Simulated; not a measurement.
# MgHSe+ (singlet): the correlation ladder, cc-pVDZ

How much of the correlation energy of MgHSe+ (singlet) does each wave-function method recover here?

The runs use an electronic-structure code, Gaussian basis; cc-pVDZ, core rule «outside noble gas», up to 19 orbitals frozen.

The runs, in order: UHF; CCSD(T) on RHF; CCSD(T) on UHF; BCCD(T) on RHF; CISD; CCSDT(Q) on RHF; CCSDT(Q) on UHF.

34 further runs of the same task are left out: 14 for a known fault of the program, 7 that didn't finish, 13 set aside as unsound or not needed. Runs told in other sessions of the task aren't counted.

## (1) What is computed

The geometry is a PBE0/def2-TZVP stationary point (not a proven minimum) of the parent state, kept for this charge and spin. No spin-orbit coupling is included. The filled d shell of Se may be among the frozen orbitals whatever the setting's name suggests.

3 atoms, charge 1, spin multiplicity 1.

Atoms are counted from 1 here; the program's logs count them from 0.

Bond lengths: Se1–Mg2 2.434 Å, Mg2–H3 1.695 Å. Angles: Se1–Mg2–H3 180.0°.

In the tables R marks a restricted determinant and U an unrestricted one; energies count from the table's Hartree-Fock row.

## (2) UHF

The input, in.yaml:

```yaml
crystal:
  periodic: [false, false, false]
  atoms:
    - {symbol: Se, position_ang: [0.000000, 0.000000, 2.187600]}
    - {symbol: Mg, position_ang: [0.000000, 0.000000, -0.246500]}
    - {symbol: H, position_ang: [0.000000, 0.000000, -1.941100]}
basis:
  gaussian: {orbitals: cc-pVDZ}
total_charge: 1
magnetization: {spin_polarized: true, initial_magnetization: 0}
hamiltonian: {xc: hf}
output: {orbitals: {seedname: orbitals}}
```

The run is started by

```sh
$ dft run in.yaml --threads 1 --pin off --events-out ev --progress --plain --max-ram 2393MiB
```

Log:

```text
Functional definition: HF
  name "HF"
  cite "Fock, Z. Phys. 61, 126 (1930) doi:10.1007/BF01340294"
  parent pbe
  exchange = exact_x
  correlation = 0
532 factors; integrals over basis functions are off by at most 9.5e-4 eV
mean field evaluation 1: about -70727.2182 eV, gradient 2.6e1 eV
mean field evaluation 2: about -70727.2298 eV, gradient 2.6e1 eV
mean field evaluation 4: about -70736.9157 eV, gradient 1.6e1 eV
mean field evaluation 8: about -70740.2910 eV, gradient 1.6e-1 eV
mean field evaluation 16: about -70740.4585 eV, gradient 1.1e0 eV
mean field evaluation 32: about -70735.5647 eV, gradient 1.0e1 eV
mean field evaluation 64: about -70740.8985 eV, gradient 1.2e0 eV
mean field evaluation 96: about -70734.6326 eV, gradient 9.2e0 eV
mean field evaluation 128: about -70737.8407 eV, gradient 4.1e0 eV
mean field evaluation 160: about -70733.4198 eV, gradient 8.9e0 eV
mean field evaluation 192: about -70728.2219 eV, gradient 1.5e1 eV
mean field evaluation 224: about -70741.0778 eV, gradient 5.2e0 eV
mean field -70741.87925049 eV, -2599.7161118876 hartree, gradient 1.3e-5 eV, S^2 1.017503; 9 other end points of the search recorded, 0 dependent functions left out
reference -70741.87925049 eV, -2599.7161118876 hartree; 23, 23 occupied and 27, 27 virtual orbitals, 532 factors
Total energy: -70741.87925049 eV, -2599.7161118876 hartree
```

Wall time 6.5 s (1 thread of Arm Neoverse N1, shared host).

From the report: ⟨S²⟩ of the determinant 1.018 (pure singlet: 0.00). The determinant of HF (⟨S²⟩ 1.02) is far from a pure spin state, so its energy mixes those of several spin states; that is harmless only where they are near-degenerate.

The unrestricted solution breaks the spin symmetry, so the restricted determinant is unstable here.

## (3) CCSD(T) on RHF

Edit in.yaml of step 2 so:

```diff
@@ -9,4 +9,4 @@
 total_charge: 1
-magnetization: {spin_polarized: true, initial_magnetization: 0}
-hamiltonian: {xc: hf}
-output: {orbitals: {seedname: orbitals}}
+magnetization: {spin_polarized: false}
+correlation: {method: ccsd_t, electrons: outside_noble_gas}
+output: {forces: true}
```

Launched as before.

Log, shortened:

```text
Functional definition: HF
  name "HF"
  cite "Fock, Z. Phys. 61, 126 (1930) doi:10.1007/BF01340294"
  parent pbe
[...]
532 factors; integrals over basis functions are off by at most 9.5e-4 eV
[...]
mean field -70740.29131822 eV, -2599.6577564529 hartree, gradient 3.3e-6 eV, S^2 0.000000; 4 other end points of the search recorded, 0 dependent functions left out; unrestricted orbitals would lower it
[...]
determinant -70740.29131822 eV, -2599.6577564529 hartree, with singles and doubles -70744.23641222 eV, -2599.8027359832 hartree
determinant -70738.13525796 eV, -2599.5785226997 hartree, with singles and doubles -70742.72450494 eV, -2599.7471744155 hartree
[...]
unrestricted determinant -70741.87925049 eV, -2599.7161118876 hartree, S^2 1.0175
19 core orbitals not correlated: weight in the atoms' cores, before any rotation towards them, 1.000 or more for the frozen orbitals, at most 0.000 for the correlated occupied ones
reference -70740.29131822 eV, -2599.6577564529 hartree; 4, 4 occupied and 27, 27 virtual orbitals, 532 factors
second order -3.00918228 eV of doubles, -0.00000000 eV of singles
cycle   1  -3.94790813 eV  change   -2.8e-3 eV  update   9.8e-3
[...]
cycle  15  -3.98522988 eV  change   7.8e-10 eV  update   6.5e-7
perturbative correction -0.13826320 eV, -0.0050810789 hartree
[...]
Total energy: -70744.41481129 eV, -2599.8092920284 hartree
Atom 0 at     0.000000     0.000000     2.187600 Å, force     0.000000    -0.000000     1.974805 eV/Å
Atom 1 at     0.000000     0.000000    -0.246500 Å, force     0.000000     0.000000    -2.218724 eV/Å
Atom 2 at     0.000000     0.000000    -1.941100 Å, force    -0.000000     0.000000     0.243919 eV/Å
Dipole moment:     0.000000    -0.000000    -0.107635 e Å
```

Run time: 9.5 s. Hardware: 1 thread of Arm Neoverse N1, shared host.

From the report: correlation -4.1235 eV; T1 0.012; largest double amplitude 0.34.

## (4) CCSD(T) on UHF

Edit in.yaml of step 3 so:

```diff
@@ -9,3 +9,3 @@
 total_charge: 1
-magnetization: {spin_polarized: false}
+magnetization: {spin_polarized: true, initial_magnetization: 0}
 correlation: {method: ccsd_t, electrons: outside_noble_gas}
```

Launched as before.

Log, shortened:

```text
Functional definition: HF
  name "HF"
  cite "Fock, Z. Phys. 61, 126 (1930) doi:10.1007/BF01340294"
  parent pbe
[...]
532 factors; integrals over basis functions are off by at most 9.5e-4 eV
[...]
mean field -70741.87925049 eV, -2599.7161118876 hartree, gradient 2.1e-6 eV, S^2 1.017503; 19 other end points of the search recorded, 0 dependent functions left out
determinant -70741.87925049 eV, -2599.7161118876 hartree, with singles and doubles -70745.32541999 eV, -2599.8427562808 hartree
determinant -70740.93129424 eV, -2599.6812751379 hartree, with singles and doubles -70744.44210393 eV, -2599.8102950143 hartree
determinant -70740.29131822 eV, -2599.6577564529 hartree, with singles and doubles -70744.23630321 eV, -2599.8027319774 hartree
determinant -70739.23575053 eV, -2599.6189650559 hartree, with singles and doubles -70743.11047558 eV, -2599.7613585749 hartree
[...]
reference -70741.87925049 eV, -2599.7161118876 hartree; 4, 4 occupied and 27, 27 virtual orbitals, 532 factors
second order -2.59376645 eV of doubles, -0.00000000 eV of singles
cycle   1  -3.44883733 eV  change   -2.7e-3 eV  update   5.3e-3
[...]
cycle  13  -3.47224128 eV  change    4.4e-7 eV  update   3.8e-7
perturbative correction -0.16222066 eV, -0.0059614995 hartree
WARN: the results are in doubt because among natural orbitals full CI differs from the method by +0.819 eV
[...]
Total energy: -70745.51371244 eV, -2599.8496759006 hartree
Atom 0 at     0.000000     0.000000     2.187600 Å, force    -0.000000    -0.000000     2.037574 eV/Å
Atom 1 at     0.000000     0.000000    -0.246500 Å, force     0.000000    -0.000000    -2.278738 eV/Å
Atom 2 at     0.000000     0.000000    -1.941100 Å, force    -0.000000    -0.000000     0.241164 eV/Å
Dipole moment:    -0.000000    -0.000000    -0.113866 e Å
In doubt: among natural orbitals full CI differs from the method by +0.819 eV
```

Wall time 31 s (1 thread of Arm Neoverse N1, shared host).

From the report: ⟨S²⟩ of the determinant 1.018 (pure singlet: 0.00); correlation -3.6345 eV; T1 0.011; largest double amplitude 0.29. The determinant of CCSD(T) (⟨S²⟩ 1.02) is far from a pure spin state, so its energy mixes those of several spin states; high orders of coupled cluster remove much of that, low ones don't. Mind the lines of doubt at the end of the log.

## (5) BCCD(T) on RHF

Edit in.yaml of step 4 so:

```diff
@@ -9,4 +9,3 @@
 total_charge: 1
-magnetization: {spin_polarized: true, initial_magnetization: 0}
-correlation: {method: ccsd_t, electrons: outside_noble_gas}
-output: {forces: true}
+magnetization: {spin_polarized: false}
+correlation: {method: bccd_t, electrons: outside_noble_gas}
```

Same command.

Log, shortened:

```text
Functional definition: HF
  name "HF"
  cite "Fock, Z. Phys. 61, 126 (1930) doi:10.1007/BF01340294"
  parent pbe
[...]
532 factors; integrals over basis functions are off by at most 9.5e-4 eV
[...]
mean field -70740.29131822 eV, -2599.6577564529 hartree, gradient 3.3e-6 eV, S^2 0.000000; 4 other end points of the search recorded, 0 dependent functions left out; unrestricted orbitals would lower it
[...]
determinant -70740.29131822 eV, -2599.6577564529 hartree, with singles and doubles -70744.23641222 eV, -2599.8027359832 hartree
determinant -70738.13525796 eV, -2599.5785226997 hartree, with singles and doubles -70742.72450494 eV, -2599.7471744155 hartree
[...]
unrestricted determinant -70741.87925049 eV, -2599.7161118876 hartree, S^2 1.0175
19 core orbitals not correlated: weight in the atoms' cores, before any rotation towards them, 1.000 or more for the frozen orbitals, at most 0.000 for the correlated occupied ones
reference -70740.29131822 eV, -2599.6577564529 hartree; 4, 4 occupied and 27, 27 virtual orbitals, 532 factors
second order -3.00918228 eV of doubles, -0.00000000 eV of singles
cycle   1  -3.94492240 eV  change    1.7e-4 eV  update   1.0e-2
[...]
cycle  13  -3.98165901 eV  change   -2.4e-6 eV  update   2.9e-6
perturbative correction -0.13865886 eV, -0.0050956191 hartree
Total energy: -70744.41163609 eV, -2599.8091753419 hartree
```

Run time: 8.5 s. Hardware: 1 thread of Arm Neoverse N1, shared host.

From the report: correlation -4.1203 eV; largest double amplitude 0.34.

## (6) CISD

Edit in.yaml of step 5 so:

```diff
@@ -9,3 +9,2 @@
 total_charge: 1
-magnetization: {spin_polarized: false}
-correlation: {method: bccd_t, electrons: outside_noble_gas}
+correlation: {active_space: {ras: {orbitals: [4, 0, 27], electrons: 8, max_holes: 2, max_particles: 2}, fixed_orbitals: true}}
```

Launched as before.

Log:

```text
Functional definition: HF
  name "HF"
  cite "Fock, Z. Phys. 61, 126 (1930) doi:10.1007/BF01340294"
  parent pbe
  exchange = exact_x
  correlation = 0
532 factors; integrals over basis functions are off by at most 9.5e-4 eV
mean field evaluation 1: about -70727.2182 eV, gradient 3.7e1 eV
mean field evaluation 2: about -70727.2298 eV, gradient 3.7e1 eV
mean field evaluation 4: about -70736.9157 eV, gradient 2.3e1 eV
mean field evaluation 8: about -70740.2910 eV, gradient 2.3e-1 eV
mean field evaluation 16: about -70738.0490 eV, gradient 2.1e0 eV
mean field evaluation 32: about -70740.2913 eV, gradient 1.5e-6 eV
mean field evaluation 64: about -70733.3902 eV, gradient 2.3e1 eV
mean field -70740.29131822 eV, -2599.6577564529 hartree, gradient 3.3e-6 eV, S^2 0.000000; 4 other end points of the search recorded, 0 dependent functions left out
reference -70740.29131822 eV, -2599.6577564529 hartree; 23, 23 occupied and 27, 27 virtual orbitals, 532 factors
state -70743.95606112 eV, -2599.7924332706 hartree
Total energy: -70743.95606112 eV, -2599.7924332706 hartree
```

It took 2.9 s on 1 thread of Arm Neoverse N1, shared host.

From the report: 4,581 determinants.

## (7) CCSDT(Q) on RHF

Edit in.yaml of step 6 so:

```diff
@@ -9,2 +9,3 @@
 total_charge: 1
-correlation: {active_space: {ras: {orbitals: [4, 0, 27], electrons: 8, max_holes: 2, max_particles: 2}, fixed_orbitals: true}}
+magnetization: {spin_polarized: false}
+correlation: {method: ccsdt_q, electrons: outside_noble_gas}
```

Launched as before.

Log, shortened:

```text
Functional definition: HF
  name "HF"
  cite "Fock, Z. Phys. 61, 126 (1930) doi:10.1007/BF01340294"
  parent pbe
[...]
936 factors; integrals over basis functions are off by at most 2.7e-7 eV
[...]
mean field -70740.29137749 eV, -2599.6577586312 hartree, gradient 3.5e-6 eV, S^2 0.000000; 3 other end points of the search recorded, 0 dependent functions left out; unrestricted orbitals would lower it
[...]
determinant -70740.29137749 eV, -2599.6577586312 hartree, with singles and doubles -70744.23646639 eV, -2599.8027379742 hartree
determinant -70738.13531619 eV, -2599.5785248398 hartree, with singles and doubles -70742.72456529 eV, -2599.7471766333 hartree
[...]
unrestricted determinant -70741.87931046 eV, -2599.7161140914 hartree, S^2 1.0175
19 core orbitals not correlated: weight in the atoms' cores, before any rotation towards them, 1.000 or more for the frozen orbitals, at most 0.000 for the correlated occupied ones
reference -70740.29137749 eV, -2599.6577586312 hartree; 4, 4 occupied and 27, 27 virtual orbitals, 936 factors
second order -3.00920409 eV of doubles, -0.00000000 eV of singles
cycle   1  -3.58420695 eV  change   -5.8e-1 eV  update   7.3e-2
[...]
cycle  27  -4.29374159 eV  change    1.4e-7 eV  update   9.0e-8
perturbative correction -0.01479125 eV, -0.0005435685 hartree
WARN: these amplitudes may be one of several solutions (largest doubles amplitude 0.95, level shift 0.00 eV)
Total energy: -70744.59991034 eV, -2599.8160942929 hartree
```

It took 13 s on 1 thread of Arm Neoverse N1, shared host.

From the report: correlation -4.3085 eV; T1 0.012; largest double amplitude 0.95. The report flags that the cluster equations may have other roots.

## (8) CCSDT(Q) on UHF

Edit in.yaml of step 7 so:

```diff
@@ -9,3 +9,3 @@
 total_charge: 1
-magnetization: {spin_polarized: false}
+magnetization: {spin_polarized: true, initial_magnetization: 0}
 correlation: {method: ccsdt_q, electrons: outside_noble_gas}
```

Same command.

Log, shortened:

```text
Functional definition: HF
  name "HF"
  cite "Fock, Z. Phys. 61, 126 (1930) doi:10.1007/BF01340294"
  parent pbe
[...]
936 factors; integrals over basis functions are off by at most 2.7e-7 eV
[...]
mean field -70741.87931046 eV, -2599.7161140914 hartree, gradient 2.1e-6 eV, S^2 1.017503; 19 other end points of the search recorded, 0 dependent functions left out
determinant -70741.87931046 eV, -2599.7161140914 hartree, with singles and doubles -70745.32547379 eV, -2599.8427582577 hartree
determinant -70740.93135811 eV, -2599.6812774850 hartree, with singles and doubles -70744.44216447 eV, -2599.8102972392 hartree
determinant -70740.29137749 eV, -2599.6577586312 hartree, with singles and doubles -70744.23635905 eV, -2599.8027340293 hartree
determinant -70739.23581599 eV, -2599.6189674615 hartree, with singles and doubles -70743.11053638 eV, -2599.7613608096 hartree
determinant -70738.99900732 eV, -2599.6102649035 hartree, with singles and doubles -70742.45749307 eV, -2599.7373619105 hartree
determinant -70738.38991184 eV, -2599.5878810573 hartree, with singles and doubles -70741.10401949 eV, -2599.6876226737 hartree
determinant -70738.13531619 eV, -2599.5785248398 hartree, with singles and doubles -70742.72316200 eV, -2599.7471250634 hartree
19 core orbitals not correlated: weight in the atoms' cores, before any rotation towards them, 1.000 or more for the frozen orbitals, at most 0.000 for the correlated occupied ones
reference -70741.87931046 eV, -2599.7161140914 hartree; 4, 4 occupied and 27, 27 virtual orbitals, 936 factors
second order -2.59378380 eV of doubles, -0.00000000 eV of singles
cycle   1  -3.11578686 eV  change   -5.2e-1 eV  update   6.3e-2
[...]
cycle  20  -3.92753817 eV  change   -2.2e-7 eV  update   6.6e-7
perturbative correction -0.04556670 eV, -0.0016745454 hartree
WARN: in the space of 9 natural orbitals, full CI finds another state of this spin 0.454 eV below this run's state, or below the method's energy where it doesn't find this run's state
WARN: the results are in doubt because among natural orbitals full CI differs from the method by +1.569 eV
Total energy: -70745.85241533 eV, -2599.8621230023 hartree
In doubt: among natural orbitals full CI differs from the method by +1.569 eV
```

Run time: 42 s. Hardware: 1 thread of Arm Neoverse N1, shared host.

From the report: ⟨S²⟩ of the determinant 1.018 (pure singlet: 0.00); correlation -3.9731 eV; T1 0.012; largest double amplitude 0.88. The determinant of CCSDT(Q) (⟨S²⟩ 1.02) is far from a pure spin state, so its energy mixes those of several spin states; high orders of coupled cluster remove much of that, low ones don't. The program marks this result as in doubt; its last lines say why.

## (9) Misses and costs

No level here is safe as a reference; RCCSDT(Q) serves as a yardstick only. Rows without a time are mean-field rows or come out of runs for another level: lower rungs of the coupled-cluster runs, or the Hartree-Fock search. The times of RCCSD(T), UCCSD(T) include forces.

Differences are taken before rounding.

```tsv
method	energy from the lowest RHF (meV)	from RCCSDT(Q) (meV)	time
RHF	0.0	+4308.6	
UHF	-1587.9	+2720.7	
RMP2	-3009.2	+1299.4	
UMP2	-4181.7	+126.9	
CISD	-3664.7	+643.8	2.9 s
RCCSD	-3985.2	+323.4	
UCCSD	-5060.2	-751.6	
RCCSD(T)	-4123.5	+185.1	9.5 s
UCCSD(T)	-5222.4	-913.8	31 s
BCCD(T)	-4120.3	+188.3	8.5 s
RCCSDT	-4293.8	+14.8	
UCCSDT	-5515.5	-1206.9	
RCCSDT(Q)	-4308.6	0	13 s
UCCSDT(Q)	-5561.1	-1252.5	42 s
```

Among the levels timed on like hardware and quicker than the yardstick, those that no quicker one beats, quickest first: CISD (2.9 s, +643.8 meV); BCCD(T) (8.5 s, +188.3 meV); RCCSD(T) (9.5 s, +185.1 meV).

The program flags UCCSD(T), RCCSDT(Q), UCCSDT(Q) as in doubt (see the logs), so the zero of the table is itself unsure.

## (10) What came out

| quantity | value |
| --- | --- |
| RCCSDT(Q) from the RHF energy | -4.3086 eV |
| RMP2 from RCCSDT(Q) | +1299.4 meV |
| UMP2 from RCCSDT(Q) | +126.9 meV |
| RCCSD from RCCSDT(Q) | +323.4 meV |
| RCCSD(T) from RCCSDT(Q) | +185.1 meV |
| UCCSD(T) from RCCSDT(Q) | -913.8 meV |
| UCCSDT(Q) from RCCSDT(Q) | -1252.5 meV |
| T1 diagnostic | 0.012 |

RCCSD(T) misses by +185.1 meV, 4.3 % of the correlation energy. CCSD(T) misses by +185.1 meV on the restricted determinant and by -913.8 meV on the unrestricted one; the two need not hold the same state or core. Warnings: restricted reference is unstable; spin contamination.

The restricted and unrestricted ladders end 1.25 eV apart at CCSDT(Q), which points to two states or an unsound top rung; rows of one don't measure the error of the other.
